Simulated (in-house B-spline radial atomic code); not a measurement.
# Hs⁵⁺: highest level by several methods

In exact Kohn-Sham theory the highest occupied level equals minus the energy to remove an electron. How near do common methods come for Hs⁵⁺?

Method: scalar-relativistic (X2C), several functionals, spin-polarised; spherical all-electron atom at the radial basis limit. Code: in-house B-spline radial atomic code version 1.

## Step 1: What is computed

* element: hassium (Z = 108)
* charge: +5
* electrons: 103
* configuration: [Rn] 5f14 6d3
* nucleus: Fermi, rms radius 5.967 fm

The outer shells:

[Rn] 5f14 6d3
```
[Rn] core
5f [↑↓][↑↓][↑↓][↑↓][↑↓][↑↓][↑↓]
6d [↑ ][↑ ][↑ ][  ][  ]
```

Where spins are not typed, each open shell is filled with up spins first.

## Step 2: RPBE, a GGA

Settings, as recorded:

```ini
Z = 108
electrons = 103.0
configuration = [Rn] 5f14 6d3
hamiltonian = x2c
method = rpbe,pbe
spin_polarised = True
nucleus = fermi
rms_radius = 5.966643181944908
mass_number = 269
atomic_mass = 269.133649
speed_of_light = 137.035999084
```

Main fields of the result record, rounded:

```text
{
  "status": "converged",
  "scf [iteration, energy, orbital gradient]": [
    [1, -42601.4825173, 2.71],
    [2, -42609.3497912, 0.41],
    [3, -42612.3297073, 0.135],
    [4, -42612.4501856, 0.0481],
    [5, -42612.4615273, 0.014],
    [6, -42612.4634415, 0.0017],
    [7, -42612.4634739, 0.00107],
    [8, -42612.4635022, 1.87e-05],
    [9, -42612.4635022, 3.85e-06],
    [10, -42612.4635022, 2.61e-07]
  ],
  "energy [hartree]": {"total": -42612.4635022, "kinetic": 58580.3980276, "nuclear": -115787.764972, "coulomb": 15262.2932132, "xc": -667.389770594},
  "orbitals [hartree, bohr; first row names the columns]": [
    ["name", "occ", "eps", "<r>", "<r^2>", "<1/r>", "r_max"],
    ["1s up", 1.0, -6363.5008, 0.0094686, 0.00013511, 209.79, 0.0046523],
    ["1s down", 1.0, -6363.5011, 0.0094686, 0.00013511, 209.79, 0.0046523],
    ["2s up", 1.0, -1272.9875, 0.042854, 0.0022572, 51.96, 0.036549],
    ["2s down", 1.0, -1272.9833, 0.042853, 0.0022571, 51.96, 0.036549],
    ["2p up", 3.0, -996.20506, 0.042425, 0.0022344, 31.124, 0.032279],
    ["2p down", 3.0, -996.20134, 0.042424, 0.0022344, 31.124, 0.032279],
    ["3s up", 1.0, -339.06955, 0.11378, 0.015006, 17.576, 0.10612],
    ["3s down", 1.0, -339.06829, 0.11378, 0.015006, 17.576, 0.10612],
    ["3p up", 3.0, -264.547, 0.12137, 0.01724, 12.183, 0.11229],
    ["3p down", 3.0, -264.5457, 0.12137, 0.01724, 12.183, 0.11229],
    ["3d up", 5.0, -209.74523, 0.11313, 0.014957, 10.588, 0.093392],
    ["3d down", 5.0, -209.74246, 0.11313, 0.014957, 10.588, 0.093393],
    ["4s up", 1.0, -96.143354, 0.24464, 0.067802, 7.2678, 0.23548],
    ["4s down", 1.0, -96.140197, 0.24464, 0.067803, 7.2677, 0.23548],
    ["4p up", 3.0, -71.837295, 0.26965, 0.082776, 5.4548, 0.25832],
    ["4p down", 3.0, -71.834504, 0.26965, 0.082775, 5.4547, 0.25832],
    ["4d up", 5.0, -51.278539, 0.28079, 0.09069, 4.7524, 0.26285],
    ["4d down", 5.0, -51.275151, 0.28079, 0.090687, 4.7524, 0.26285],
    ["5s up", 1.0, -25.38805, 0.48827, 0.26689, 3.2589, 0.47217],
    ["5s down", 1.0, -25.380149, 0.4883, 0.26692, 3.2587, 0.47217],
    ["5p up", 3.0, -17.345077, 0.55656, 0.34791, 2.5388, 0.53211],
    ["5p down", 3.0, -17.338472, 0.55661, 0.34795, 2.5384, 0.53215],
    ["4f up", 7.0, -32.535345, 0.26824, 0.0831, 4.3724, 0.22223],
    ["4f down", 7.0, -32.532143, 0.26823, 0.083094, 4.3725, 0.22223],
    ["5d up", 5.0, -10.084823, 0.63772, 0.4612, 2.1108, 0.59158],
    ["5d down", 5.0, -10.078785, 0.63749, 0.46072, 2.1111, 0.59168],
    ["6s up", 1.0, -5.9165385, 1.0257, 1.1719, 1.3809, 0.95631],
    ["6s down", 1.0, -5.8796128, 1.0198, 1.1582, 1.391, 0.95379],
    ["6p up", 3.0, -3.8517557, 1.2589, 1.7687, 1.044, 1.1495],
    ["6p down", 3.0, -3.7802048, 1.2495, 1.7442, 1.0552, 1.142],
    ["5f up", 7.0, -3.6723267, 0.80006, 0.75043, 1.6298, 0.67069],
    ["5f down", 7.0, -3.6559393, 0.79512, 0.73966, 1.6373, 0.67034],
    ["6d up", 3.0, -2.1130202, 1.6967, 3.2351, 0.7478, 1.4963]
  ],
  "sum_r [bohr^k]": {"-1": 1157.42, "1": 47.63614, "2": 43.23952},
  "radius_at_0.001 [bohr]": 3.215,
  "radius_enclosing [bohr]": {"0.5": 0.2963, "0.9": 1.077, "0.99": 2.023},
  "slater [hartree]": {
    "F0(5f up,5f up)": 1.1293,
    "F2(5f up,5f up)": 0.57225,
    "F4(5f up,5f up)": 0.37973,
    "F6(5f up,5f up)": 0.2814,
    "F0(5f up,5f down)": 1.1326,
    "F2(5f up,5f down)": 0.57451,
    "F4(5f up,5f down)": 0.38145,
    "F6(5f up,5f down)": 0.28276,
    "F0(5f up,6d up)": 0.6503,
    "F2(5f up,6d up)": 0.20682,
    "F4(5f up,6d up)": 0.1061,
    "G1(5f up,6d up)": 0.078897,
    "G3(5f up,6d up)": 0.06937,
    "G5(5f up,6d up)": 0.055506,
    "F0(5f down,5f down)": 1.1358,
    "F2(5f down,5f down)": 0.5768,
    "F4(5f down,5f down)": 0.3832,
    "F6(5f down,5f down)": 0.28415,
    "F0(5f down,6d up)": 0.65087,
    "F2(5f down,6d up)": 0.20581,
    "F4(5f down,6d up)": 0.10514,
    "F0(6d up,6d up)": 0.53074,
    "F2(6d up,6d up)": 0.29039,
    "F4(6d up,6d up)": 0.19752
  }
}
```

It took 0.19 s on 1 thread, shared host.

radius_at_0.001 is where the density falls to 0.001 electrons per bohr³.

Radial density 4πr²n(r) and radial functions P(r) = rR(r):

```csv
r (bohr),4πr²n,5f down,6d up
0.00135,117.1,0.0000,0.0001
0.00210,152.7,0.0000,0.0002
0.00327,181.6,0.0000,0.0006
0.00508,188.7,0.0000,0.0018
0.00790,166.5,0.0002,0.0053
0.0123,141.6,0.0010,0.0149
0.0191,169.0,0.0044,0.0393
0.0297,222.9,0.0183,0.0919
0.0462,191.5,0.0678,0.1737
0.0718,191.3,0.2074,0.2191
0.112,206.3,0.4800,0.0731
0.174,149.2,0.6972,-0.2366
0.270,149.4,0.3524,-0.1894
0.420,66.25,-0.6403,0.3375
0.653,58.05,-1.2417,0.2668
1.02,25.11,-0.8742,-0.5489
1.58,7.890,-0.3043,-0.8890
2.46,0.9145,-0.0463,-0.4785
3.82,0.02452,-0.0021,-0.0892
5.94,3.355e-05,0.0000,-0.0033
```

Clear maxima of the radial density (full grid of the record): 0.0041, 0.030, 0.090, 0.22 bohr.

X-ray form factor of the spherical density:

```csv
sinθ/λ (1/Å),f (electrons)
0,103.000
0.1,99.961
0.2,92.323
0.3,82.983
0.4,74.034
0.6,59.817
0.8,49.895
1,42.754
1.4,33.133
1.8,26.316
2.5,17.967
4,11.442
6,6.844
```

## Step 3: exchange-only LDA

Changes to the settings of step 2:

```diff
@@ -4,3 +4,3 @@
 hamiltonian = x2c
-method = rpbe,pbe
+method = lda,
 spin_polarised = True
```

Main fields:

```text
{
  "status": "converged",
  "iterations": 10,
  "energy [hartree]": {"total": -42574.0567027, "kinetic": 58485.6070397, "nuclear": -115686.92336, "coulomb": 15255.847485, "xc": -628.587867353},
  "orbitals [hartree, bohr; first row names the columns]": [
    ["name", "occ", "eps", "<r>"],
    ["1s up", 1.0, -6357.0771, 0.0094803],
    ["1s down", 1.0, -6357.0774, 0.0094803],
    ["2s up", 1.0, -1271.6104, 0.042894],
    ["2s down", 1.0, -1271.6064, 0.042894],
    ["2p up", 3.0, -995.95777, 0.042433],
    ["2p down", 3.0, -995.95417, 0.042433],
    ["3s up", 1.0, -338.6337, 0.11388],
    ["3s down", 1.0, -338.63203, 0.11388],
    ["3p up", 3.0, -264.41751, 0.12141],
    ["3p down", 3.0, -264.41582, 0.12141],
    ["3d up", 5.0, -209.67302, 0.11315],
    ["3d down", 5.0, -209.67026, 0.11315],
    ["4s up", 1.0, -95.932922, 0.24485],
    ["4s down", 1.0, -95.929654, 0.24485],
    ["4p up", 3.0, -71.721392, 0.26987],
    ["4p down", 3.0, -71.718197, 0.26986],
    ["4d up", 5.0, -51.202557, 0.28098],
    ["4d down", 5.0, -51.198878, 0.28097],
    ["5s up", 1.0, -25.318258, 0.488],
    ["5s down", 1.0, -25.311109, 0.488],
    ["5p up", 3.0, -17.269515, 0.55641],
    ["5p down", 3.0, -17.2627, 0.55639],
    ["4f up", 7.0, -32.478258, 0.26834],
    ["4f down", 7.0, -32.474844, 0.26833],
    ["5d up", 5.0, -10.012742, 0.63794],
    ["5d down", 5.0, -10.004729, 0.63757],
    ["6s up", 1.0, -5.8685592, 1.0258],
    ["6s down", 1.0, -5.827256, 1.0204],
    ["6p up", 3.0, -3.8049843, 1.2614],
    ["6p down", 3.0, -3.7314462, 1.2501],
    ["5f up", 7.0, -3.6124924, 0.80122],
    ["5f down", 7.0, -3.5926198, 0.79609],
    ["6d up", 3.0, -2.0782485, 1.7104]
  ],
  "sum_r [bohr^k]": {"-1": 1156.192, "1": 47.70744, "2": 43.46425}
}
```

It took 0.18 s on 1 thread, shared host.

## Step 4: Hartree-Fock

Changes to the settings of step 3:

```diff
@@ -4,3 +4,3 @@
 hamiltonian = x2c
-method = lda,
+method = hf
 spin_polarised = True
```

Main fields:

```text
{
  "status": "converged",
  "iterations": 10,
  "energy [hartree]": {"total": -42596.0767495, "kinetic": 58511.0494573, "nuclear": -115720.350768, "coulomb": 15263.8640008, "exact_exchange": -650.639439571},
  "orbitals [hartree, bohr; first row names the columns]": [
    ["name", "occ", "eps", "<r>"],
    ["1s up", 1.0, -6406.7566, 0.0094643],
    ["1s down", 1.0, -6406.758, 0.0094643],
    ["2s up", 1.0, -1289.4147, 0.042832],
    ["2s down", 1.0, -1289.4069, 0.042832],
    ["2p up", 3.0, -1009.4521, 0.042425],
    ["2p down", 3.0, -1009.4428, 0.042425],
    ["3s up", 1.0, -347.28407, 0.11369],
    ["3s down", 1.0, -347.28304, 0.11369],
    ["3p up", 3.0, -271.3177, 0.1213],
    ["3p down", 3.0, -271.31616, 0.12129],
    ["3d up", 5.0, -215.1611, 0.11321],
    ["3d down", 5.0, -215.15487, 0.11322],
    ["4s up", 1.0, -100.47005, 0.24459],
    ["4s down", 1.0, -100.46281, 0.24459],
    ["4p up", 3.0, -75.466812, 0.26894],
    ["4p down", 3.0, -75.46007, 0.26894],
    ["4d up", 5.0, -54.0409, 0.27999],
    ["4d down", 5.0, -54.029182, 0.28002],
    ["5s up", 1.0, -27.264514, 0.49161],
    ["5s down", 1.0, -27.244571, 0.49168],
    ["5p up", 3.0, -18.963732, 0.55821],
    ["5p down", 3.0, -18.944383, 0.55848],
    ["4f up", 7.0, -34.431154, 0.26755],
    ["4f down", 7.0, -34.426819, 0.26753],
    ["5d up", 5.0, -11.219889, 0.63967],
    ["5d down", 5.0, -11.198707, 0.63967],
    ["6s up", 1.0, -6.5643011, 1.0413],
    ["6s down", 1.0, -6.4732606, 1.0295],
    ["6p up", 3.0, -4.2928263, 1.2631],
    ["6p down", 3.0, -4.103626, 1.2462],
    ["5f up", 7.0, -4.1677122, 0.7975],
    ["5f down", 7.0, -4.1431264, 0.78958],
    ["6d up", 3.0, -2.3280175, 1.691]
  ],
  "sum_r [bohr^k]": {"-1": 1156.533, "1": 47.60607, "2": 43.14462}
}
```

Run time: 0.41 s. Hardware: 1 thread, shared host.

## Step 5: SCAN, a meta-GGA

Changes to the settings of step 4:

```diff
@@ -4,3 +4,3 @@
 hamiltonian = x2c
-method = hf
+method = scan,scan
 spin_polarised = True
```

Main fields:

```text
{
  "status": "converged",
  "iterations": 9,
  "energy [hartree]": {"total": -42609.4940857, "kinetic": 58552.4863714, "nuclear": -115759.253183, "coulomb": 15261.6827045, "xc": -664.409978437},
  "orbitals [hartree, bohr; first row names the columns]": [
    ["name", "occ", "eps", "<r>"],
    ["1s up", 1.0, -6368.5716, 0.0094712],
    ["1s down", 1.0, -6368.5718, 0.0094712],
    ["2s up", 1.0, -1275.4754, 0.042845],
    ["2s down", 1.0, -1275.472, 0.042845],
    ["2p up", 3.0, -998.13613, 0.042422],
    ["2p down", 3.0, -998.13264, 0.042422],
    ["3s up", 1.0, -340.42131, 0.11373],
    ["3s down", 1.0, -340.42022, 0.11373],
    ["3p up", 3.0, -265.56023, 0.12134],
    ["3p down", 3.0, -265.5588, 0.12133],
    ["3d up", 5.0, -210.37941, 0.11318],
    ["3d down", 5.0, -210.37648, 0.11318],
    ["4s up", 1.0, -96.893075, 0.24461],
    ["4s down", 1.0, -96.888419, 0.24462],
    ["4p up", 3.0, -72.429869, 0.2694],
    ["4p down", 3.0, -72.426391, 0.2694],
    ["4d up", 5.0, -51.636858, 0.28072],
    ["4d down", 5.0, -51.632666, 0.28071],
    ["5s up", 1.0, -25.620236, 0.48913],
    ["5s down", 1.0, -25.606397, 0.48923],
    ["5p up", 3.0, -17.555245, 0.55604],
    ["5p down", 3.0, -17.545471, 0.55621],
    ["4f up", 7.0, -32.715724, 0.26837],
    ["4f down", 7.0, -32.711467, 0.26836],
    ["5d up", 5.0, -10.190149, 0.63624],
    ["5d down", 5.0, -10.182811, 0.636],
    ["6s up", 1.0, -5.897575, 1.0313],
    ["6s down", 1.0, -5.8514863, 1.0263],
    ["6p up", 3.0, -3.8623802, 1.2657],
    ["6p down", 3.0, -3.7878056, 1.2564],
    ["5f up", 7.0, -3.6875577, 0.79926],
    ["5f down", 7.0, -3.6692941, 0.79458],
    ["6d up", 3.0, -2.1293144, 1.6929]
  ],
  "sum_r [bohr^k]": {"-1": 1157.027, "1": 47.65223, "2": 43.26559}
}
```

It took 0.29 s on 1 thread, shared host.

Meta-GGA runs start from a PBE run whose iterations are not counted.

## Step 6: revTPSS, a meta-GGA

Changes to the settings of step 5:

```diff
@@ -4,3 +4,3 @@
 hamiltonian = x2c
-method = scan,scan
+method = revtpss,revtpss
 spin_polarised = True
```

Main fields:

```text
{
  "status": "converged",
  "iterations": 10,
  "energy [hartree]": {"total": -42604.4629286, "kinetic": 58549.2670027, "nuclear": -115755.47001, "coulomb": 15261.0289065, "xc": -659.288828075},
  "orbitals [hartree, bohr; first row names the columns]": [
    ["name", "occ", "eps", "<r>"],
    ["1s up", 1.0, -6365.7706, 0.0094683],
    ["1s down", 1.0, -6365.771, 0.0094683],
    ["2s up", 1.0, -1273.2232, 0.042853],
    ["2s down", 1.0, -1273.2196, 0.042853],
    ["2p up", 3.0, -996.31007, 0.042425],
    ["2p down", 3.0, -996.30657, 0.042424],
    ["3s up", 1.0, -339.15793, 0.11378],
    ["3s down", 1.0, -339.15679, 0.11378],
    ["3p up", 3.0, -264.59876, 0.12137],
    ["3p down", 3.0, -264.59748, 0.12137],
    ["3d up", 5.0, -209.75183, 0.11315],
    ["3d down", 5.0, -209.74891, 0.11315],
    ["4s up", 1.0, -96.20482, 0.24467],
    ["4s down", 1.0, -96.201708, 0.24467],
    ["4p up", 3.0, -71.8865, 0.26964],
    ["4p down", 3.0, -71.88384, 0.26964],
    ["4d up", 5.0, -51.298276, 0.28081],
    ["4d down", 5.0, -51.294899, 0.28081],
    ["5s up", 1.0, -25.399464, 0.48856],
    ["5s down", 1.0, -25.391202, 0.48861],
    ["5p up", 3.0, -17.363591, 0.55675],
    ["5p down", 3.0, -17.357216, 0.55685],
    ["4f up", 7.0, -32.540367, 0.26827],
    ["4f down", 7.0, -32.53705, 0.26826],
    ["5d up", 5.0, -10.095265, 0.63792],
    ["5d down", 5.0, -10.089876, 0.63774],
    ["6s up", 1.0, -5.9293877, 1.0274],
    ["6s down", 1.0, -5.8960222, 1.021],
    ["6p up", 3.0, -3.8652351, 1.2596],
    ["6p down", 3.0, -3.7924346, 1.2486],
    ["5f up", 7.0, -3.672646, 0.80029],
    ["5f down", 7.0, -3.6552581, 0.79528],
    ["6d up", 3.0, -2.1132374, 1.6907]
  ],
  "sum_r [bohr^k]": {"-1": 1157.014, "1": 47.62793, "2": 43.18462}
}
```

Wall time 0.31 s (1 thread, shared host).

## Step 7: BLYP, a GGA

Changes to the settings of step 6:

```diff
@@ -4,3 +4,3 @@
 hamiltonian = x2c
-method = revtpss,revtpss
+method = b88,lyp
 spin_polarised = True
```

Main fields:

```text
{
  "status": "converged",
  "iterations": 10,
  "energy [hartree]": {"total": -42612.2955081, "kinetic": 58576.1698346, "nuclear": -115782.621104, "coulomb": 15261.3466708, "xc": -667.190909314},
  "orbitals [hartree, bohr; first row names the columns]": [
    ["name", "occ", "eps", "<r>"],
    ["1s up", 1.0, -6363.729, 0.0094694],
    ["1s down", 1.0, -6363.7292, 0.0094694],
    ["2s up", 1.0, -1272.9995, 0.042855],
    ["2s down", 1.0, -1272.9954, 0.042855],
    ["2p up", 3.0, -996.34181, 0.042421],
    ["2p down", 3.0, -996.33808, 0.042421],
    ["3s up", 1.0, -339.05678, 0.11379],
    ["3s down", 1.0, -339.05539, 0.11379],
    ["3p up", 3.0, -264.57184, 0.12137],
    ["3p down", 3.0, -264.5704, 0.12137],
    ["3d up", 5.0, -209.76362, 0.11313],
    ["3d down", 5.0, -209.76081, 0.11313],
    ["4s up", 1.0, -96.122319, 0.24466],
    ["4s down", 1.0, -96.119012, 0.24466],
    ["4p up", 3.0, -71.829284, 0.26968],
    ["4p down", 3.0, -71.826325, 0.26968],
    ["4d up", 5.0, -51.273741, 0.28083],
    ["4d down", 5.0, -51.270219, 0.28082],
    ["5s up", 1.0, -25.385946, 0.48811],
    ["5s down", 1.0, -25.377893, 0.48813],
    ["5p up", 3.0, -17.336632, 0.55643],
    ["5p down", 3.0, -17.329502, 0.55646],
    ["4f up", 7.0, -32.530834, 0.26826],
    ["4f down", 7.0, -32.527491, 0.26825],
    ["5d up", 5.0, -10.074226, 0.63768],
    ["5d down", 5.0, -10.067187, 0.63743],
    ["6s up", 1.0, -5.9100469, 1.0251],
    ["6s down", 1.0, -5.8752514, 1.0205],
    ["6p up", 3.0, -3.8423482, 1.2593],
    ["6p down", 3.0, -3.7807455, 1.2525],
    ["5f up", 7.0, -3.6627162, 0.79995],
    ["5f down", 7.0, -3.6463464, 0.79585],
    ["6d up", 3.0, -2.1071492, 1.7026]
  ],
  "sum_r [bohr^k]": {"-1": 1157.342, "1": 47.66723, "2": 43.34596}
}
```

Wall time 0.18 s (1 thread, shared host).

## Step 8: The ladder

| method | rung | total energy (hartree) | −ε highest (eV) | −ε less tabulated (eV) |
| --- | --- | --- | --- | --- |
| exchange-only LDA | LDA | -42574.0567 | 56.552 (6d up) | -7.448 |
| RPBE | GGA | -42612.4635 | 57.498 (6d up) | -6.502 |
| BLYP | GGA | -42612.2955 | 57.338 (6d up) | -6.662 |
| SCAN | meta-GGA | -42609.4941 | 57.942 (6d up) | -6.058 |
| revTPSS | meta-GGA | -42604.4629 | 57.504 (6d up) | -6.496 |
| Hartree-Fock | Hartree-Fock | -42596.0767 | 63.349 (6d up) | -0.651 |

**Reading.** Tables give 64 ± 0.5 eV (semi-empirical; NIST Atomic Spectra Database) for the ionisation energy. Hartree-Fock misses by -0.651 eV, the least, and exchange-only LDA by -7.448 eV (12 %), the most. Mean absolute error by rung: LDA 7.45 eV, GGA 6.58 eV, meta-GGA 6.28 eV, Hartree-Fock 0.65 eV. Relativistic terms that these runs lack can be as large as the gaps between close methods, so the nearest may be so by luck. Spin-orbit coupling is left out. Open shells are averaged (over orientations, and over spins where the run is restricted), while tables refer to the lowest levels. Every semilocal functional puts the level too high: its potential dies off too fast far from the nucleus, because each electron partly repels itself. A difference of total energies usually does far better than −ε.

Members of this set that are not shown: 4 used exact exchange with fractional occupations of an open shell, which is unsound here.

Cost against accuracy (CPU time on one thread of a shared host; * marks runs that also wrote radial tables):

| method | CPU time | miss (eV) |
| --- | --- | --- |
| exchange-only LDA* | 0.18 s | -7.448 |
| BLYP | 0.18 s | -6.662 |
| RPBE* | 0.19 s | -6.502 |
| SCAN | 0.29 s | -6.058 |
| revTPSS | 0.31 s | -6.496 |
| Hartree-Fock | 0.41 s | -0.651 |
